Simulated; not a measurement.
**BGeN (singlet): the correlation ladder, cc-pVDZ**

Aim: climb from Hartree-Fock through coupled cluster for BGeN (singlet) at one geometry and basis, and see what each rung misses.

Program: an electronic-structure code, Gaussian basis. Level of theory: cc-pVDZ, core rule «outside noble gas», up to 16 orbitals frozen. These are calculated values, not measurements.

Plan: UHF; CCSD(T) on RHF; CCSD(T) on UHF; BCCD(T) on RHF; CISD; CCSDT(Q) on RHF; CCSDT(Q) on UHF.

29 further runs of the same task are left out: 8 for a known fault of the program, 9 that didn't finish, 12 set aside as unsound or not needed. Runs told in other sessions of the task aren't counted.

### Step 1. The geometry

The geometry is a PBE0/def2-TZVP stationary point (not a proven minimum) of the parent state, kept for this charge and spin. No spin-orbit coupling is included. The filled d shell of Ge may be among the frozen orbitals whatever the setting's name suggests.

3 atoms, charge 0, spin multiplicity 1.

Atoms are counted from 1 here; the program's logs count them from 0.

Bond lengths: B1–N2 1.267 Å, N2–Ge3 1.800 Å. Angles: B1–N2–Ge3 180.0°.

Coordinates:

| atom | x (Å) | y (Å) | z (Å) |
| --- | --- | --- | --- |
| B1 | 0.0000 | 0.0000 | -1.4446 |
| N2 | 0.0000 | 0.0000 | -0.1777 |
| Ge3 | 0.0000 | 0.0000 | 1.6223 |

In the tables R marks a restricted determinant and U an unrestricted one; energies count from the table's Hartree-Fock row.

### Step 2. UHF

Contents of in.yaml:

```yaml
crystal:
  periodic: [false, false, false]
  atoms:
    - {symbol: B, position_ang: [0.000000, 0.000000, -1.444600]}
    - {symbol: N, position_ang: [0.000000, 0.000000, -0.177700]}
    - {symbol: Ge, position_ang: [0.000000, 0.000000, 1.622300]}
basis:
  gaussian: {orbitals: cc-pVDZ}
magnetization: {spin_polarized: true, initial_magnetization: 0}
hamiltonian: {xc: hf}
output: {orbitals: {seedname: orbitals}}
```

Command:

```sh
$ dft run in.yaml --threads 1 --pin off --events-out ev --progress --plain --max-ram 2393MiB
```

The log of the run:

```text
Functional definition: HF
  name "HF"
  cite "Fock, Z. Phys. 61, 126 (1930) doi:10.1007/BF01340294"
  parent pbe
  exchange = exact_x
  correlation = 0
598 factors; integrals over basis functions are off by at most 1.2e-3 eV
mean field evaluation 1: about -58618.8114 eV, gradient 3.0e1 eV
mean field evaluation 2: about -58618.8899 eV, gradient 3.0e1 eV
mean field evaluation 4: about -58623.8304 eV, gradient 2.6e0 eV
mean field evaluation 8: about -58623.9090 eV, gradient 1.2e-1 eV
mean field evaluation 16: about -58623.9091 eV, gradient 3.4e-6 eV
mean field evaluation 32: about -58623.8654 eV, gradient 4.8e-1 eV
mean field evaluation 64: about -58623.7460 eV, gradient 1.2e0 eV
mean field evaluation 96: about -58623.8032 eV, gradient 7.2e-1 eV
mean field evaluation 128: about -58624.2449 eV, gradient 1.9e-6 eV
mean field evaluation 160: about -58622.9548 eV, gradient 6.5e0 eV
mean field evaluation 192: about -58623.7277 eV, gradient 5.5e0 eV
mean field evaluation 224: about -58619.1285 eV, gradient 8.0e0 eV
mean field evaluation 256: about -58620.0918 eV, gradient 7.8e0 eV
mean field evaluation 288: about -58624.1822 eV, gradient 6.4e-1 eV
mean field -58624.24488903 eV, -2154.4012627316 hartree, gradient 2.0e-6 eV, S^2 1.050146; 1 other end points of the search recorded, 0 dependent functions left out
reference -58624.24488903 eV, -2154.4012627316 hartree; 22, 22 occupied and 33, 33 virtual orbitals, 598 factors
Total energy: -58624.24488903 eV, -2154.4012627316 hartree
```

It took 6.5 s on 1 thread of Arm Neoverse N1, shared host.

From the report: ⟨S²⟩ of the determinant 1.050 (pure singlet: 0.00). The determinant of HF (⟨S²⟩ 1.05) is far from a pure spin state, so its energy mixes those of several spin states; that is harmless only where they are near-degenerate.


### Step 3. CCSD(T) on RHF

in.yaml, as its differences from that of step 2:

```diff
@@ -8,4 +8,3 @@
   gaussian: {orbitals: cc-pVDZ}
-magnetization: {spin_polarized: true, initial_magnetization: 0}
-hamiltonian: {xc: hf}
-output: {orbitals: {seedname: orbitals}}
+magnetization: {spin_polarized: false}
+correlation: {method: ccsd_t, electrons: outside_noble_gas}
```

The command is unchanged.

The log of the run:

```text
Functional definition: HF
  name "HF"
  cite "Fock, Z. Phys. 61, 126 (1930) doi:10.1007/BF01340294"
  parent pbe
  exchange = exact_x
  correlation = 0
598 factors; integrals over basis functions are off by at most 1.2e-3 eV
mean field evaluation 1: about -58618.8114 eV, gradient 4.3e1 eV
mean field evaluation 2: about -58618.8899 eV, gradient 4.3e1 eV
mean field evaluation 4: about -58623.8304 eV, gradient 3.7e0 eV
mean field evaluation 8: about -58623.9090 eV, gradient 1.7e-1 eV
mean field evaluation 16: about -58617.3171 eV, gradient 5.0e1 eV
mean field -58623.90914800 eV, -2154.3889244764 hartree, gradient 2.8e-6 eV, S^2 0.000000; 0 other end points of the search recorded, 0 dependent functions left out
16 core orbitals not correlated: weight in the atoms' cores, before any rotation towards them, 0.998 or more for the frozen orbitals, at most 0.001 for the correlated occupied ones
reference -58623.90914800 eV, -2154.3889244764 hartree; 6, 6 occupied and 33, 33 virtual orbitals, 598 factors
second order -8.09513518 eV of doubles, -0.00000000 eV of singles
cycle   1  -8.04825314 eV  change    4.7e-2 eV  update   1.4e-1
cycle   2  -8.43132416 eV  change   -3.8e-1 eV  update   6.2e-2
cycle   3  -8.60700023 eV  change   -1.8e-1 eV  update   3.4e-2
cycle   4  -8.59882802 eV  change    8.2e-3 eV  update   9.7e-3
cycle   5  -8.60048863 eV  change   -1.7e-3 eV  update   4.2e-3
cycle   6  -8.60102330 eV  change   -5.3e-4 eV  update   1.3e-3
cycle   7  -8.60056148 eV  change    4.6e-4 eV  update   5.9e-4
cycle   8  -8.60042894 eV  change    1.3e-4 eV  update   2.1e-4
cycle   9  -8.60045950 eV  change   -3.1e-5 eV  update   7.3e-5
cycle  10  -8.60042951 eV  change    3.0e-5 eV  update   2.8e-5
cycle  11  -8.60042854 eV  change    9.8e-7 eV  update   1.1e-5
perturbative correction -0.48402095 eV, -0.0177874417 hartree
Total energy: -58632.99359749 eV, -2154.7227718372 hartree
```

Run time: 1.6 s. Hardware: 1 thread of Arm Neoverse N1, shared host.

From the report: correlation -9.0844 eV; T1 0.029; largest double amplitude 0.08.

### Step 4. CCSD(T) on UHF

in.yaml, as its differences from that of step 3:

```diff
@@ -8,3 +8,3 @@
   gaussian: {orbitals: cc-pVDZ}
-magnetization: {spin_polarized: false}
+magnetization: {spin_polarized: true, initial_magnetization: 0}
 correlation: {method: ccsd_t, electrons: outside_noble_gas}
```

Same command.

The log of the run:

```text
Functional definition: HF
  name "HF"
  cite "Fock, Z. Phys. 61, 126 (1930) doi:10.1007/BF01340294"
  parent pbe
  exchange = exact_x
  correlation = 0
598 factors; integrals over basis functions are off by at most 1.2e-3 eV
mean field evaluation 1: about -58618.8114 eV, gradient 3.0e1 eV
mean field evaluation 2: about -58618.8899 eV, gradient 3.0e1 eV
mean field evaluation 4: about -58623.8304 eV, gradient 2.6e0 eV
mean field evaluation 8: about -58623.9090 eV, gradient 1.2e-1 eV
mean field evaluation 16: about -58617.3171 eV, gradient 3.6e1 eV
mean field evaluation 32: about -58624.2449 eV, gradient 1.1e-5 eV
mean field evaluation 64: about -58624.1645 eV, gradient 1.2e0 eV
mean field evaluation 96: about -58623.8907 eV, gradient 1.8e-1 eV
mean field evaluation 128: about -58623.9091 eV, gradient 3.8e-4 eV
mean field evaluation 160: about -58623.7111 eV, gradient 4.4e0 eV
mean field evaluation 192: about -58623.8394 eV, gradient 1.8e0 eV
mean field evaluation 224: about -58624.2449 eV, gradient 3.0e-6 eV
mean field evaluation 256: about -58623.9091 eV, gradient 4.8e-3 eV
mean field evaluation 288: about -58623.9087 eV, gradient 6.3e-2 eV
mean field evaluation 320: about -58621.8145 eV, gradient 1.2e-2 eV
mean field evaluation 352: about -58624.2448 eV, gradient 2.3e-2 eV
mean field evaluation 384: about -58619.7929 eV, gradient 9.0e0 eV
mean field evaluation 416: about -58624.2443 eV, gradient 1.1e-1 eV
mean field evaluation 448: about -58621.8145 eV, gradient 4.7e-2 eV
mean field evaluation 480: about -58620.1600 eV, gradient 3.3e-1 eV
mean field evaluation 512: about -58619.1130 eV, gradient 9.9e0 eV
mean field evaluation 544: about -58621.8151 eV, gradient 8.1e-2 eV
mean field evaluation 576: about -58623.3927 eV, gradient 1.5e0 eV
mean field evaluation 608: about -58621.8725 eV, gradient 2.0e1 eV
mean field evaluation 640: about -58620.1663 eV, gradient 5.8e-2 eV
mean field evaluation 672: about -58620.1667 eV, gradient 1.6e-3 eV
mean field evaluation 704: about -58618.8415 eV, gradient 1.5e0 eV
mean field evaluation 736: about -58618.6084 eV, gradient 2.2e-2 eV
mean field evaluation 768: about -58618.6085 eV, gradient 2.6e-2 eV
mean field evaluation 800: about -58617.0843 eV, gradient 1.9e0 eV
mean field -58624.24488903 eV, -2154.4012627316 hartree, gradient 3.0e-6 eV, S^2 1.050146; 11 other end points of the search recorded, 0 dependent functions left out
determinant -58624.24488903 eV, -2154.4012627316 hartree, with singles and doubles -58632.05311317 eV, -2154.6882096760 hartree
determinant -58623.90914800 eV, -2154.3889244764 hartree, with singles and doubles -58632.50994889 eV, -2154.7049980789 hartree
determinant -58621.81452870 eV, -2154.3119486365 hartree, with singles and doubles -58629.13329435 eV, -2154.5809083137 hartree
determinant -58620.16668910 eV, -2154.2513916482 hartree, with singles and doubles -58626.93985522 eV, -2154.5003009121 hartree
determinant -58624.24488903 eV, -2154.4012627316 hartree, with singles and doubles -58632.06066867 eV, -2154.6884873355 hartree
determinant -58623.90914800 eV, -2154.3889244764 hartree, with singles and doubles -58632.50959434 eV, -2154.7049850497 hartree
16 core orbitals not correlated: weight in the atoms' cores, before any rotation towards them, 0.998 or more for the frozen orbitals, at most 0.001 for the correlated occupied ones
reference -58623.90914800 eV, -2154.3889244764 hartree; 6, 6 occupied and 33, 33 virtual orbitals, 598 factors
second order -8.09513519 eV of doubles, -0.00000000 eV of singles
cycle   1  -8.60044279 eV  change    3.6e-6 eV  update   3.3e-6
perturbative correction -0.48402117 eV, -0.0177874498 hartree
Total energy: -58632.99361196 eV, -2154.7227723689 hartree
```

It took 25 s on 1 thread of Arm Neoverse N1, shared host.

From the report: ⟨S²⟩ of the determinant 0.000 (pure singlet: 0.00); correlation -9.0845 eV; T1 0.029; largest double amplitude 0.08.

### Step 5. BCCD(T) on RHF

in.yaml, as its differences from that of step 4:

```diff
@@ -8,3 +8,3 @@
   gaussian: {orbitals: cc-pVDZ}
-magnetization: {spin_polarized: true, initial_magnetization: 0}
-correlation: {method: ccsd_t, electrons: outside_noble_gas}
+magnetization: {spin_polarized: false}
+correlation: {method: bccd_t, electrons: outside_noble_gas}
```

Launched as before.

The log of the run:

```text
Functional definition: HF
  name "HF"
  cite "Fock, Z. Phys. 61, 126 (1930) doi:10.1007/BF01340294"
  parent pbe
  exchange = exact_x
  correlation = 0
598 factors; integrals over basis functions are off by at most 1.2e-3 eV
mean field evaluation 1: about -58618.8114 eV, gradient 4.3e1 eV
mean field evaluation 2: about -58618.8899 eV, gradient 4.3e1 eV
mean field evaluation 4: about -58623.8304 eV, gradient 3.7e0 eV
mean field evaluation 8: about -58623.9090 eV, gradient 1.7e-1 eV
mean field evaluation 16: about -58617.3171 eV, gradient 5.0e1 eV
mean field -58623.90914800 eV, -2154.3889244764 hartree, gradient 2.8e-6 eV, S^2 0.000000; 0 other end points of the search recorded, 0 dependent functions left out
16 core orbitals not correlated: weight in the atoms' cores, before any rotation towards them, 0.998 or more for the frozen orbitals, at most 0.001 for the correlated occupied ones
reference -58623.90914800 eV, -2154.3889244764 hartree; 6, 6 occupied and 33, 33 virtual orbitals, 598 factors
second order -8.09513518 eV of doubles, -0.00000000 eV of singles
cycle   1  -8.02327336 eV  change    7.2e-2 eV  update   1.4e-1
cycle   2  -8.38522891 eV  change   -3.6e-1 eV  update   7.7e-2
cycle   3  -8.56654557 eV  change   -1.8e-1 eV  update   3.7e-2
cycle   4  -8.56288053 eV  change    3.7e-3 eV  update   1.3e-2
cycle   5  -8.55773140 eV  change    5.1e-3 eV  update   3.9e-3
cycle   6  -8.55804515 eV  change   -3.1e-4 eV  update   1.7e-3
cycle   7  -8.55778161 eV  change    2.6e-4 eV  update   6.3e-4
cycle   8  -8.55742180 eV  change    3.6e-4 eV  update   1.8e-4
cycle   9  -8.55733167 eV  change    9.0e-5 eV  update   8.2e-5
cycle  10  -8.55736499 eV  change   -3.3e-5 eV  update   3.5e-5
cycle  11  -8.55733980 eV  change    2.5e-5 eV  update   1.6e-5
cycle  12  -8.55734659 eV  change   -6.8e-6 eV  update   7.4e-6
perturbative correction -0.53288629 eV, -0.0195832100 hartree
Total energy: -58632.99938089 eV, -2154.7229843733 hartree
```

Run time: 1.8 s. Hardware: 1 thread of Arm Neoverse N1, shared host.

From the report: correlation -9.0902 eV; largest double amplitude 0.08.

(Continued in part 2 of 2.)
